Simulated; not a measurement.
# GeH3 (doublet): PBE, r2SCAN, B97M-V, PBE0, B3LYP over vertical spin and charge gaps and displaced geometries, cc-pVDZ

How well do these functionals follow the top wave-function level for GeH3 (doublet) over vertical spin and charge gaps and displaced geometries?

Method: cc-pVDZ, all electrons in the functionals; program: unnamed code, Gaussian basis.

The runs, in order: PBE, r2SCAN, B97M-V, PBE0, B3LYP, at charge 0, doublet; charge 0, quartet; charge 1, singlet; charge 1, triplet; displaced geometry v1; displaced geometry v2 (not every functional at every point).

23 further runs of the same task are left out: 2 for a known fault of the program, 10 that didn't finish, 11 set aside as unsound or not needed.

## 1. The system

The geometry is a PBE0/def2-TZVP stationary point (not a proven minimum). No spin-orbit coupling is included. The filled d shell of Ge may be among the frozen orbitals whatever the setting's name suggests; the logs give the count.

4 atoms, charge 0, spin multiplicity 2.

Atoms are counted from 1 here; the program's logs count them from 0.

Bond lengths: Ge1–H2 1.539 Å, Ge1–H3 1.539 Å, Ge1–H4 1.539 Å. Angles: H2–Ge1–H3 111.2°, H2–Ge1–H4 111.2°, H3–Ge1–H4 111.2°.

No dispersion term is added; B97M-V holds VV10 nonlocal correlation. B3LYP takes the VWN-RPA correlation.

The geometry shown and the zero of energy belong to the point charge 0, doublet. The yardstick, UCCSDT(Q), and other wave-function levels (R restricted, U unrestricted, valence and pair active spaces) come from earlier runs.

## 2. PBE, charge 0, doublet

The input, in.yaml:

```yaml
crystal:
  periodic: [false, false, false]
  atoms:
    - {symbol: Ge, position_ang: [0.000034, -0.000003, -0.018730]}
    - {symbol: H, position_ang: [1.465006, 0.016889, 0.452573]}
    - {symbol: H, position_ang: [-0.748285, 1.261093, 0.448403]}
    - {symbol: H, position_ang: [-0.719150, -1.277779, 0.448837]}
basis:
  gaussian: {orbitals: cc-pVDZ}
magnetization: {spin_polarized: true, initial_magnetization: 1}
hamiltonian: {xc: {name: PBE}}
output: {orbitals: {seedname: orbitals}}
```

Run with:

```sh
$ dft run in.yaml --threads 1 --pin off --events-out ev --progress --plain --max-ram 2393MiB
```

The log of the run, shortened:

```text
Functional definition: PBE
  name "PBE"
  cite "Perdew, Burke & Ernzerhof, Phys. Rev. Lett. 77, 3865 (1996) doi:10.1103/PhysRevLett.77.3865"
  parent pbe
[...]
455 factors; integrals over basis functions are off by at most 1.0e-3 eV
[...]
mean field -56555.77201329 eV, -2078.3862866094 hartree, gradient 1.7e-5 eV, S^2 0.751469; 0 other end points of the search recorded, 0 dependent functions left out
reference -56555.77204301 eV, -2078.3862877016 hartree; 18, 17 occupied and 24, 25 virtual orbitals, 455 factors
Total energy: -56555.77204301 eV, -2078.3862877016 hartree
```

Wall time 3.2 s (1 thread of Intel Xeon at 2.50GHz, shared host).

From the report: ⟨S²⟩ of the determinant 0.751 (pure doublet: 0.75).

## 3. PBE, charge 0, quartet

in.yaml: that of step 2 with these lines changed.

```diff
@@ -9,3 +9,3 @@
   gaussian: {orbitals: cc-pVDZ}
-magnetization: {spin_polarized: true, initial_magnetization: 1}
+magnetization: {spin_polarized: true, initial_magnetization: 3}
 hamiltonian: {xc: {name: PBE}}
```

The command is unchanged.

The log of the run, shortened:

```text
Functional definition: PBE
  name "PBE"
  cite "Perdew, Burke & Ernzerhof, Phys. Rev. Lett. 77, 3865 (1996) doi:10.1103/PhysRevLett.77.3865"
  parent pbe
[...]
455 factors; integrals over basis functions are off by at most 1.0e-3 eV
[...]
mean field -56547.89335395 eV, -2078.0967512188 hartree, gradient 2.2e-5 eV, S^2 3.752159; 16 other end points of the search recorded, 0 dependent functions left out
reference -56547.89338550 eV, -2078.0967523785 hartree; 19, 16 occupied and 23, 26 virtual orbitals, 455 factors
Total energy: -56547.89338550 eV, -2078.0967523785 hartree
```

Wall time 15 s (1 thread of Intel Xeon at 2.50GHz, shared host).

From the report: ⟨S²⟩ of the determinant 3.752 (pure quartet: 3.75).

From charge 0, doublet: +760.2 kJ/mol.

## 4. PBE, charge 1, singlet

in.yaml: that of step 3 with these lines changed.

```diff
@@ -9,3 +9,3 @@
   gaussian: {orbitals: cc-pVDZ}
-magnetization: {spin_polarized: true, initial_magnetization: 3}
+total_charge: 1
 hamiltonian: {xc: {name: PBE}}
```

Launched as before.

The log of the run, shortened:

```text
Functional definition: PBE
  name "PBE"
  cite "Perdew, Burke & Ernzerhof, Phys. Rev. Lett. 77, 3865 (1996) doi:10.1103/PhysRevLett.77.3865"
  parent pbe
[...]
455 factors; integrals over basis functions are off by at most 1.0e-3 eV
[...]
mean field -56547.07755881 eV, -2078.0667713006 hartree, gradient 2.6e-6 eV, S^2 0.000000; 0 other end points of the search recorded, 0 dependent functions left out
reference -56547.07758629 eV, -2078.0667723105 hartree; 17, 17 occupied and 25, 25 virtual orbitals, 455 factors
Total energy: -56547.07758629 eV, -2078.0667723105 hartree
```

Wall time 1.4 s (1 thread of Intel Xeon at 2.50GHz, shared host).

From charge 0, doublet: +838.9 kJ/mol.

## 5. PBE, charge 1, triplet

in.yaml: that of step 4 with these lines changed.

```diff
@@ -10,2 +10,3 @@
 total_charge: 1
+magnetization: {spin_polarized: true, initial_magnetization: 2}
 hamiltonian: {xc: {name: PBE}}
```

The command is unchanged.

The log of the run, shortened:

```text
Functional definition: PBE
  name "PBE"
  cite "Perdew, Burke & Ernzerhof, Phys. Rev. Lett. 77, 3865 (1996) doi:10.1103/PhysRevLett.77.3865"
  parent pbe
[...]
455 factors; integrals over basis functions are off by at most 1.0e-3 eV
[...]
mean field -56543.71525977 eV, -2077.9432090896 hartree, gradient 2.4e-6 eV, S^2 2.003167; 5 other end points of the search recorded, 0 dependent functions left out
reference -56543.71528917 eV, -2077.9432101703 hartree; 18, 16 occupied and 24, 26 virtual orbitals, 455 factors
Total energy: -56543.71528917 eV, -2077.9432101703 hartree
```

Wall time 6 s (1 thread of Intel Xeon at 2.50GHz, shared host).

From the report: ⟨S²⟩ of the determinant 2.003 (pure triplet: 2.00).

From charge 0, doublet: +1163.3 kJ/mol.

## 6. PBE, displaced geometry v1

The input, in.yaml:

```yaml
crystal:
  periodic: [false, false, false]
  atoms:
    - {symbol: Ge, position_ang: [0.000158, -0.000101, -0.017546]}
    - {symbol: H, position_ang: [1.464297, 0.000648, 0.442604]}
    - {symbol: H, position_ang: [-0.701030, 1.304162, 0.395821]}
    - {symbol: H, position_ang: [-0.774672, -1.297524, 0.426057]}
basis:
  gaussian: {orbitals: cc-pVDZ}
magnetization: {spin_polarized: true, initial_magnetization: 1}
hamiltonian: {xc: {name: PBE}}
output: {orbitals: {seedname: orbitals}}
```

The command is unchanged.

The log of the run, shortened:

```text
Functional definition: PBE
  name "PBE"
  cite "Perdew, Burke & Ernzerhof, Phys. Rev. Lett. 77, 3865 (1996) doi:10.1103/PhysRevLett.77.3865"
  parent pbe
[...]
455 factors; integrals over basis functions are off by at most 1.0e-3 eV
[...]
mean field -56555.76448975 eV, -2078.3860101241 hartree, gradient 1.0e-5 eV, S^2 0.751530; 0 other end points of the search recorded, 0 dependent functions left out
reference -56555.76451940 eV, -2078.3860112141 hartree; 18, 17 occupied and 24, 25 virtual orbitals, 455 factors
Total energy: -56555.76451940 eV, -2078.3860112141 hartree
```

Run time: 4.1 s. Hardware: 1 thread of Intel Xeon at 2.50GHz, shared host.

From the report: ⟨S²⟩ of the determinant 0.752 (pure doublet: 0.75).

From charge 0, doublet: +0.7 kJ/mol.

## 7. PBE, displaced geometry v2

The input, in.yaml:

```yaml
crystal:
  periodic: [false, false, false]
  atoms:
    - {symbol: Ge, position_ang: [0.003474, 0.001263, -0.019218]}
    - {symbol: H, position_ang: [1.303572, 0.026528, 0.463679]}
    - {symbol: H, position_ang: [-0.833098, 1.238309, 0.451329]}
    - {symbol: H, position_ang: [-0.720855, -1.355833, 0.469977]}
basis:
  gaussian: {orbitals: cc-pVDZ}
magnetization: {spin_polarized: true, initial_magnetization: 1}
hamiltonian: {xc: {name: PBE}}
output: {orbitals: {seedname: orbitals}}
```

Launched as before.

The log of the run, shortened:

```text
Functional definition: PBE
  name "PBE"
  cite "Perdew, Burke & Ernzerhof, Phys. Rev. Lett. 77, 3865 (1996) doi:10.1103/PhysRevLett.77.3865"
  parent pbe
[...]
455 factors; integrals over basis functions are off by at most 1.1e-3 eV
[...]
mean field -56555.46528736 eV, -2078.3750146393 hartree, gradient 1.3e-5 eV, S^2 0.751477; 0 other end points of the search recorded, 0 dependent functions left out
reference -56555.46531780 eV, -2078.3750157579 hartree; 18, 17 occupied and 24, 25 virtual orbitals, 455 factors
Total energy: -56555.46531780 eV, -2078.3750157579 hartree
```

Run time: 2.1 s. Hardware: 1 thread of Intel Xeon at 2.50GHz, shared host.

From the report: ⟨S²⟩ of the determinant 0.751 (pure doublet: 0.75).

From charge 0, doublet: +29.6 kJ/mol.

## 8. r2SCAN, charge 0, doublet

The input, in.yaml:

```yaml
crystal:
  periodic: [false, false, false]
  atoms:
    - {symbol: Ge, position_ang: [0.000034, -0.000003, -0.018730]}
    - {symbol: H, position_ang: [1.465006, 0.016889, 0.452573]}
    - {symbol: H, position_ang: [-0.748285, 1.261093, 0.448403]}
    - {symbol: H, position_ang: [-0.719150, -1.277779, 0.448837]}
basis:
  gaussian: {orbitals: cc-pVDZ}
magnetization: {spin_polarized: true, initial_magnetization: 1}
hamiltonian: {xc: {name: r2SCAN}}
```

The command is unchanged.

The log of the run, shortened:

```text
Functional definition: r2SCAN
  name "r2SCAN"
  cite "Furness, Kaplan, Ning, Perdew & Sun, J. Phys. Chem. Lett. 11, 8208 (2020) doi:10.1021/acs.jpclett.0c02405"
  cite "Furness, Kaplan, Ning, Perdew & Sun, J. Phys. Chem. Lett. 11, 9248 (2020) doi:10.1021/acs.jpclett.0c03077"
  parent r2scan
[...]
455 factors; integrals over basis functions are off by at most 1.0e-3 eV
[...]
mean field -56564.30087907 eV, -2078.6997166457 hartree, gradient 4.1e-5 eV, S^2 0.753134; 0 other end points of the search recorded, 0 dependent functions left out
reference -56564.30088867 eV, -2078.6997169983 hartree; 18, 17 occupied and 24, 25 virtual orbitals, 455 factors
Total energy: -56564.30088867 eV, -2078.6997169983 hartree
```

Run time: 6.5 s. Hardware: 1 thread of Intel Xeon at 2.50GHz, shared host.

From the report: ⟨S²⟩ of the determinant 0.753 (pure doublet: 0.75).

## 9. r2SCAN, charge 0, quartet

in.yaml: that of step 8 with these lines changed.

```diff
@@ -9,3 +9,3 @@
   gaussian: {orbitals: cc-pVDZ}
-magnetization: {spin_polarized: true, initial_magnetization: 1}
+magnetization: {spin_polarized: true, initial_magnetization: 3}
 hamiltonian: {xc: {name: r2SCAN}}
```

The command is unchanged.

The log of the run, shortened:

```text
Functional definition: r2SCAN
  name "r2SCAN"
  cite "Furness, Kaplan, Ning, Perdew & Sun, J. Phys. Chem. Lett. 11, 8208 (2020) doi:10.1021/acs.jpclett.0c02405"
  cite "Furness, Kaplan, Ning, Perdew & Sun, J. Phys. Chem. Lett. 11, 9248 (2020) doi:10.1021/acs.jpclett.0c03077"
  parent r2scan
[...]
455 factors; integrals over basis functions are off by at most 1.0e-3 eV
[...]
mean field -56556.28958154 eV, -2078.4053068917 hartree, gradient 1.8e-5 eV, S^2 3.754749; 16 other end points of the search recorded, 0 dependent functions left out
reference -56556.28959177 eV, -2078.4053072676 hartree; 19, 16 occupied and 23, 26 virtual orbitals, 455 factors
Total energy: -56556.28959177 eV, -2078.4053072676 hartree
```

It took 28 s on 1 thread of Intel Xeon at 2.50GHz, shared host.

From the report: ⟨S²⟩ of the determinant 3.755 (pure quartet: 3.75).

From charge 0, doublet: +773.0 kJ/mol.

## 10. r2SCAN, charge 1, singlet

in.yaml: that of step 9 with these lines changed.

```diff
@@ -9,3 +9,4 @@
   gaussian: {orbitals: cc-pVDZ}
-magnetization: {spin_polarized: true, initial_magnetization: 3}
+total_charge: 1
 hamiltonian: {xc: {name: r2SCAN}}
+output: {forces: true}
```

Launched as before.

The log of the run, shortened:

```text
Functional definition: r2SCAN
  name "r2SCAN"
  cite "Furness, Kaplan, Ning, Perdew & Sun, J. Phys. Chem. Lett. 11, 8208 (2020) doi:10.1021/acs.jpclett.0c02405"
  cite "Furness, Kaplan, Ning, Perdew & Sun, J. Phys. Chem. Lett. 11, 9248 (2020) doi:10.1021/acs.jpclett.0c03077"
  parent r2scan
[...]
455 factors; integrals over basis functions are off by at most 1.0e-3 eV
[...]
Total energy: -56555.39779319 eV, -2078.3725342743 hartree
Atom 0 at     0.000034    -0.000003    -0.018730 Å, force    -0.005533     0.000467     3.101103 eV/Å
Atom 1 at     1.465006     0.016889     0.452573 Å, force     0.268117     0.002900    -1.033233 eV/Å
Atom 2 at    -0.748285     1.261093     0.448403 Å, force    -0.133938     0.228894    -1.033974 eV/Å
Atom 3 at    -0.719150    -1.277779     0.448837 Å, force    -0.128646    -0.232261    -1.033895 eV/Å
Dipole moment:     0.000227    -0.000019    -0.126238 e Å
```

Wall time 3 s (1 thread of Intel Xeon at 2.50GHz, shared host).

From charge 0, doublet: +859.0 kJ/mol.

## 11. r2SCAN, charge 1, triplet

in.yaml: that of step 10 with these lines changed.

```diff
@@ -10,3 +10,3 @@
 total_charge: 1
+magnetization: {spin_polarized: true, initial_magnetization: 2}
 hamiltonian: {xc: {name: r2SCAN}}
-output: {forces: true}
```

The command is unchanged.

The log of the run, shortened:

```text
Functional definition: r2SCAN
  name "r2SCAN"
  cite "Furness, Kaplan, Ning, Perdew & Sun, J. Phys. Chem. Lett. 11, 8208 (2020) doi:10.1021/acs.jpclett.0c02405"
  cite "Furness, Kaplan, Ning, Perdew & Sun, J. Phys. Chem. Lett. 11, 9248 (2020) doi:10.1021/acs.jpclett.0c03077"
  parent r2scan
[...]
455 factors; integrals over basis functions are off by at most 1.0e-3 eV
[...]
mean field -56552.13107704 eV, -2078.2524846698 hartree, gradient 4.5e-6 eV, S^2 2.007101; 6 other end points of the search recorded, 0 dependent functions left out
reference -56552.13108724 eV, -2078.2524850449 hartree; 18, 16 occupied and 24, 26 virtual orbitals, 455 factors
Total energy: -56552.13108724 eV, -2078.2524850449 hartree
```

It took 12 s on 1 thread of Intel Xeon at 2.50GHz, shared host.

From the report: ⟨S²⟩ of the determinant 2.007 (pure triplet: 2.00).

From charge 0, doublet: +1174.2 kJ/mol.

## 12. r2SCAN, displaced geometry v1

The input, in.yaml:

```yaml
crystal:
  periodic: [false, false, false]
  atoms:
    - {symbol: Ge, position_ang: [0.000158, -0.000101, -0.017546]}
    - {symbol: H, position_ang: [1.464297, 0.000648, 0.442604]}
    - {symbol: H, position_ang: [-0.701030, 1.304162, 0.395821]}
    - {symbol: H, position_ang: [-0.774672, -1.297524, 0.426057]}
basis:
  gaussian: {orbitals: cc-pVDZ}
magnetization: {spin_polarized: true, initial_magnetization: 1}
hamiltonian: {xc: {name: r2SCAN}}
```

Same command.

The log of the run, shortened:

```text
Functional definition: r2SCAN
  name "r2SCAN"
  cite "Furness, Kaplan, Ning, Perdew & Sun, J. Phys. Chem. Lett. 11, 8208 (2020) doi:10.1021/acs.jpclett.0c02405"
  cite "Furness, Kaplan, Ning, Perdew & Sun, J. Phys. Chem. Lett. 11, 9248 (2020) doi:10.1021/acs.jpclett.0c03077"
  parent r2scan
[...]
455 factors; integrals over basis functions are off by at most 1.0e-3 eV
[...]
mean field -56564.28556618 eV, -2078.6991539074 hartree, gradient 4.5e-5 eV, S^2 0.753320; 0 other end points of the search recorded, 0 dependent functions left out
reference -56564.28557578 eV, -2078.6991542602 hartree; 18, 17 occupied and 24, 25 virtual orbitals, 455 factors
Total energy: -56564.28557578 eV, -2078.6991542602 hartree
```

Run time: 6 s. Hardware: 1 thread of Intel Xeon at 2.50GHz, shared host.

From the report: ⟨S²⟩ of the determinant 0.753 (pure doublet: 0.75).

From charge 0, doublet: +1.5 kJ/mol.

## 13. r2SCAN, displaced geometry v2

The input, in.yaml:

```yaml
crystal:
  periodic: [false, false, false]
  atoms:
    - {symbol: Ge, position_ang: [0.003474, 0.001263, -0.019218]}
    - {symbol: H, position_ang: [1.303572, 0.026528, 0.463679]}
    - {symbol: H, position_ang: [-0.833098, 1.238309, 0.451329]}
    - {symbol: H, position_ang: [-0.720855, -1.355833, 0.469977]}
basis:
  gaussian: {orbitals: cc-pVDZ}
magnetization: {spin_polarized: true, initial_magnetization: 1}
hamiltonian: {xc: {name: r2SCAN}}
output: {forces: true}
```

Launched as before.

The log of the run:

```text
Functional definition: r2SCAN
  name "r2SCAN"
  cite "Furness, Kaplan, Ning, Perdew & Sun, J. Phys. Chem. Lett. 11, 8208 (2020) doi:10.1021/acs.jpclett.0c02405"
  cite "Furness, Kaplan, Ning, Perdew & Sun, J. Phys. Chem. Lett. 11, 9248 (2020) doi:10.1021/acs.jpclett.0c03077"
  parent r2scan
  parameter k0 = 0.174
  parameter k1 = 0.065
  parameter a1 = 4.9479
  exchange = r2scan_x(k0 = k0, k1 = k1, a1 = a1)
  correlation = r2scan_c
455 factors; integrals over basis functions are off by at most 1.1e-3 eV
mean field evaluation 1: about -56563.6752 eV, gradient 6.6e0 eV
mean field evaluation 2: about -56563.9520 eV, gradient 2.7e0 eV
mean field evaluation 4: about -56564.0062 eV, gradient 1.3e-1 eV
mean field evaluation 8: about -56564.0079 eV, gradient 5.3e-3 eV
mean field -56564.00793322 eV, -2078.6889510843 hartree, gradient 1.7e-5 eV, S^2 0.753111; 0 other end points of the search recorded, 0 dependent functions left out
the calculation of the forces begins
reference -56564.00794292 eV, -2078.6889514405 hartree; 18, 17 occupied and 24, 25 virtual orbitals, 455 factors
Total energy: -56564.00794292 eV, -2078.6889514405 hartree
Atom 0 at     0.003474     0.001263    -0.019218 Å, force    -4.013628    -0.702134    -0.641012 eV/Å
Atom 1 at     1.303572     0.026528     0.463679 Å, force     3.365209     0.138785     1.177860 eV/Å
Atom 2 at    -0.833098     1.238309     0.451329 Å, force     0.232064    -0.308939    -0.158028 eV/Å
Atom 3 at    -0.720855    -1.355833     0.469977 Å, force     0.416356     0.872288    -0.378821 eV/Å
Dipole moment:     0.063203     0.024553    -0.007433 e Å
```

It took 4.6 s on 1 thread of Intel Xeon at 2.50GHz, shared host.

From the report: ⟨S²⟩ of the determinant 0.753 (pure doublet: 0.75).

From charge 0, doublet: +28.3 kJ/mol.

[end of part 1 of 3]
